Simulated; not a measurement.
# C3H7AlF2: a short trajectory

What does C3H7AlF2 do in its first 15 fs at constant energy, with the temperature set to 1000 K?

Method: r2SCAN/def2-SVP with D3(BJ) dispersion; program: unnamed code, Gaussian basis.

## (1) The geometry

The structure was relaxed beforehand with PBE0-D4 in a triple-zeta def2 set.

13 atoms, charge 0, spin multiplicity 1.

Atoms are counted from 1 here; the program's logs count them from 0.

Bond lengths: C1–C2 1.529 Å, C1–H7 1.096 Å, C1–H8 1.092 Å, C1–H9 1.094 Å, C2–C3 1.529 Å, C2–Al4 1.950 Å, C2–H10 1.101 Å, C3–H11 1.096 Å, C3–H12 1.094 Å, C3–H13 1.092 Å, Al4–F5 1.646 Å, Al4–F6 1.646 Å. Angles: C2–C1–H7 110.7°, C2–C1–H8 112.4°, C2–C1–H9 111.5°, H7–C1–H8 107.7°, H7–C1–H9 107.0°, H8–C1–H9 107.3°, C1–C2–C3 111.8°, C1–C2–Al4 112.7°, C1–C2–H10 107.5°, C3–C2–Al4 112.7°, C3–C2–H10 107.5°, Al4–C2–H10 104.1°, C2–C3–H11 110.7°, C2–C3–H12 111.5°, C2–C3–H13 112.4°, H11–C3–H12 107.0°, H11–C3–H13 107.7°, H12–C3–H13 107.3° and more.

## (2) The run

in.yaml reads:

```yaml
crystal:
  periodic: [false, false, false]
  atoms:
    - {symbol: C, position_ang: [-0.440062, -0.809299, -1.152192]}
    - {symbol: C, position_ang: [0.364183, 0.025946, -0.154896]}
    - {symbol: C, position_ang: [0.555369, -0.704554, 1.175024]}
    - {symbol: Al, position_ang: [-0.355019, 1.823981, 0.070935]}
    - {symbol: F, position_ang: [-1.202620, 2.575569, -1.122942]}
    - {symbol: F, position_ang: [-0.120158, 2.686455, 1.452850]}
    - {symbol: H, position_ang: [0.049204, -1.772832, -1.333619]}
    - {symbol: H, position_ang: [-0.556129, -0.309018, -2.116343]}
    - {symbol: H, position_ang: [-1.444125, -1.027182, -0.775894]}
    - {symbol: H, position_ang: [1.362373, 0.189661, -0.589385]}
    - {symbol: H, position_ang: [1.055331, -1.667146, 1.019658]}
    - {symbol: H, position_ang: [-0.403196, -0.917058, 1.657900]}
    - {symbol: H, position_ang: [1.155351, -0.129224, 1.883804]}
basis:
  gaussian: {orbitals: def2-SVP}
hamiltonian: {xc: {name: r2SCAN}, dispersion: d3bj}
md: {timestep: 0.5 fs, n_steps: 30, ensemble: nve, temperature: 1000, initial_velocities: maxwell_boltzmann, seed: 272}
```

Command:

```sh
$ dft run in.yaml --threads 4 --pin off --events-out ev --progress --plain --max-ram 11315MiB
```

The log of the run (excerpt; [...] marks lines left out):

```text
Warning: the engine holds no damping parameters fitted to this dispersion correction and functional, so the run takes those fitted to r2scan beside the three-body term, which d3bj leaves out (hamiltonian.dispersion, under Limitations)
Functional definition: r2SCAN
  name "r2SCAN"
  cite "Furness, Kaplan, Ning, Perdew & Sun, J. Phys. Chem. Lett. 11, 8208 (2020) doi:10.1021/acs.jpclett.0c02405"
  cite "Furness, Kaplan, Ning, Perdew & Sun, J. Phys. Chem. Lett. 11, 9248 (2020) doi:10.1021/acs.jpclett.0c03077"
  parent r2scan
[...]
1369 factors; their error is unknown
[...]
mean field -15246.39536641 eV, -560.2946953376 hartree, gradient 5.4e-6 eV, S^2 0.000000; 0 other end points of the search recorded, 0 dependent functions left out
[...]
reference -15246.39537946 eV, -560.2946958171 hartree; 28, 28 occupied and 95, 95 virtual orbitals, 1369 factors
md step     0: t =     0.00 fs  T =  1000.0 K  F+E_penalty+E_count = -15246.46896948 eV  E_kin = 1.421860 eV  conserved = -15245.04710950 eV  (30 SCF iters)
[...]
md step     7: t =     3.50 fs  T =   679.0 K  F+E_penalty+E_count = -15246.00957092 eV  E_kin = 0.965462 eV  conserved = -15245.04410894 eV  (30 SCF iters)
[...]
md step    14: t =     7.00 fs  T =   498.5 K  F+E_penalty+E_count = -15245.75358146 eV  E_kin = 0.708852 eV  conserved = -15245.04472978 eV  (31 SCF iters)
[...]
md step    21: t =    10.50 fs  T =   632.4 K  F+E_penalty+E_count = -15245.94480404 eV  E_kin = 0.899131 eV  conserved = -15245.04567296 eV  (30 SCF iters)
[...]
md step    29: t =    14.50 fs  T =   612.9 K  F+E_penalty+E_count = -15245.91595111 eV  E_kin = 0.871433 eV  conserved = -15245.04451798 eV  (30 SCF iters)
[...]
md step    30: t =    15.00 fs  T =   597.6 K  F+E_penalty+E_count = -15245.89433638 eV  E_kin = 0.849693 eV  conserved = -15245.04464377 eV  (31 SCF iters)
Total energy: -15245.89434966 eV, -560.2762833117 hartree
Atom 0 at    -0.494695    -0.880385    -1.197426 Å, force    -1.055589    -0.037151    -0.681496 eV/Å
Atom 1 at     0.441612    -0.110153    -0.184766 Å, force    -1.717070     0.270050     0.475658 eV/Å
Atom 2 at     0.640090    -0.713098     1.246478 Å, force    -0.005159    -0.261402     0.001791 eV/Å
Atom 3 at    -0.330940     1.772242     0.056490 Å, force    -0.393694     0.416518    -0.959071 eV/Å
Atom 4 at    -1.207641     2.737804    -1.051158 Å, force     0.620409    -1.119733     0.403723 eV/Å
Atom 5 at    -0.210764     2.738580     1.404699 Å, force     0.283598    -0.392462     0.352373 eV/Å
Atom 6 at    -0.377841    -2.017491    -1.270717 Å, force     0.447532     1.235212     0.101038 eV/Å
Atom 7 at    -0.374631    -0.414163    -2.237084 Å, force     0.073331    -0.755315     1.053556 eV/Å
Atom 8 at    -1.639822    -0.786284    -1.033666 Å, force     1.541140     0.140816     0.286502 eV/Å
Atom 9 at     1.419091     0.032135    -0.634523 Å, force     0.580221     0.001887    -0.405453 eV/Å
Atom 10 at     1.428067    -1.543187     1.327457 Å, force    -1.050818     0.766635    -0.349712 eV/Å
Atom 11 at    -0.348126    -1.081644     1.646033 Å, force     0.789899     0.118428    -0.179129 eV/Å
Atom 12 at     0.988716     0.093142     1.933358 Å, force    -0.113799    -0.383481    -0.099779 eV/Å
Dipole moment:     0.239817    -0.616431    -0.052571 e Å
```


## (3) Frames and traces

Every 2 steps, with energies from the start:

| time (fs) | T (K) | potential (meV) | conserved (meV) | C2–Al4 (Å) |
| --- | --- | --- | --- | --- |
| 0.0 | 1000 | 0.0 | 0.00 | 1.950 |
| 1.0 | 962 | 54.5 | 0.48 | 1.970 |
| 2.0 | 852 | 212.2 | 1.94 | 1.990 |
| 3.0 | 730 | 386.7 | 2.88 | 2.008 |
| 4.0 | 637 | 518.4 | 2.94 | 2.025 |
| 5.0 | 579 | 601.0 | 2.53 | 2.039 |
| 6.0 | 538 | 659.3 | 2.13 | 2.050 |
| 7.0 | 499 | 715.4 | 2.38 | 2.059 |
| 8.0 | 473 | 752.1 | 3.32 | 2.065 |
| 9.0 | 499 | 716.1 | 3.61 | 2.068 |
| 10.0 | 583 | 595.1 | 2.32 | 2.069 |
| 11.0 | 674 | 464.1 | 0.75 | 2.068 |
| 12.0 | 710 | 413.4 | 0.60 | 2.066 |
| 13.0 | 682 | 453.8 | 1.68 | 2.061 |
| 14.0 | 633 | 524.3 | 2.52 | 2.056 |
| 15.0 | 598 | 574.6 | 2.46 | 2.049 |

Positions (Å) and forces (eV/Å) at 15.0 fs:

```xyz
13

C    -0.495   -0.880   -1.197   -1.056   -0.037   -0.681
C     0.442   -0.110   -0.185   -1.717    0.270    0.476
C     0.640   -0.713    1.246   -0.005   -0.261    0.002
Al   -0.331    1.772    0.056   -0.394    0.417   -0.959
F    -1.208    2.738   -1.051    0.620   -1.120    0.404
F    -0.211    2.739    1.405    0.284   -0.392    0.352
H    -0.378   -2.017   -1.271    0.448    1.235    0.101
H    -0.375   -0.414   -2.237    0.073   -0.755    1.054
H    -1.640   -0.786   -1.034    1.541    0.141    0.287
H     1.419    0.032   -0.635    0.580    0.002   -0.405
H     1.428   -1.543    1.327   -1.051    0.767   -0.350
H    -0.348   -1.082    1.646    0.790    0.118   -0.179
H     0.989    0.093    1.933   -0.114   -0.383   -0.100
```

## (4) Summary of results

```
                              quantity                          value
                                length             30 steps of 0.5 fs
     temperature, first and last frame                    1000, 598 K
              temperature, second half  mean 603 K, from 473 to 710 K
                swing of the potential                        752 meV
largest change of the conserved energy                       3.65 meV
                       range of C2–Al4               1.950 to 2.069 Å
```

**Reading.** The conserved energy moves by 3.65 meV, 0.5 % of the potential's swing, so the step is short enough for this stretch. C2–Al4 swings as far as any bond, by 0.12 Å; no bond breaks. A run of 15 fs gives no averages.

Cost: a run of the calculation behind this (13 atoms in its input) needed 83 s of wall time on 4 threads of Arm Neoverse V2. The host was shared with other jobs. The program was a development build.
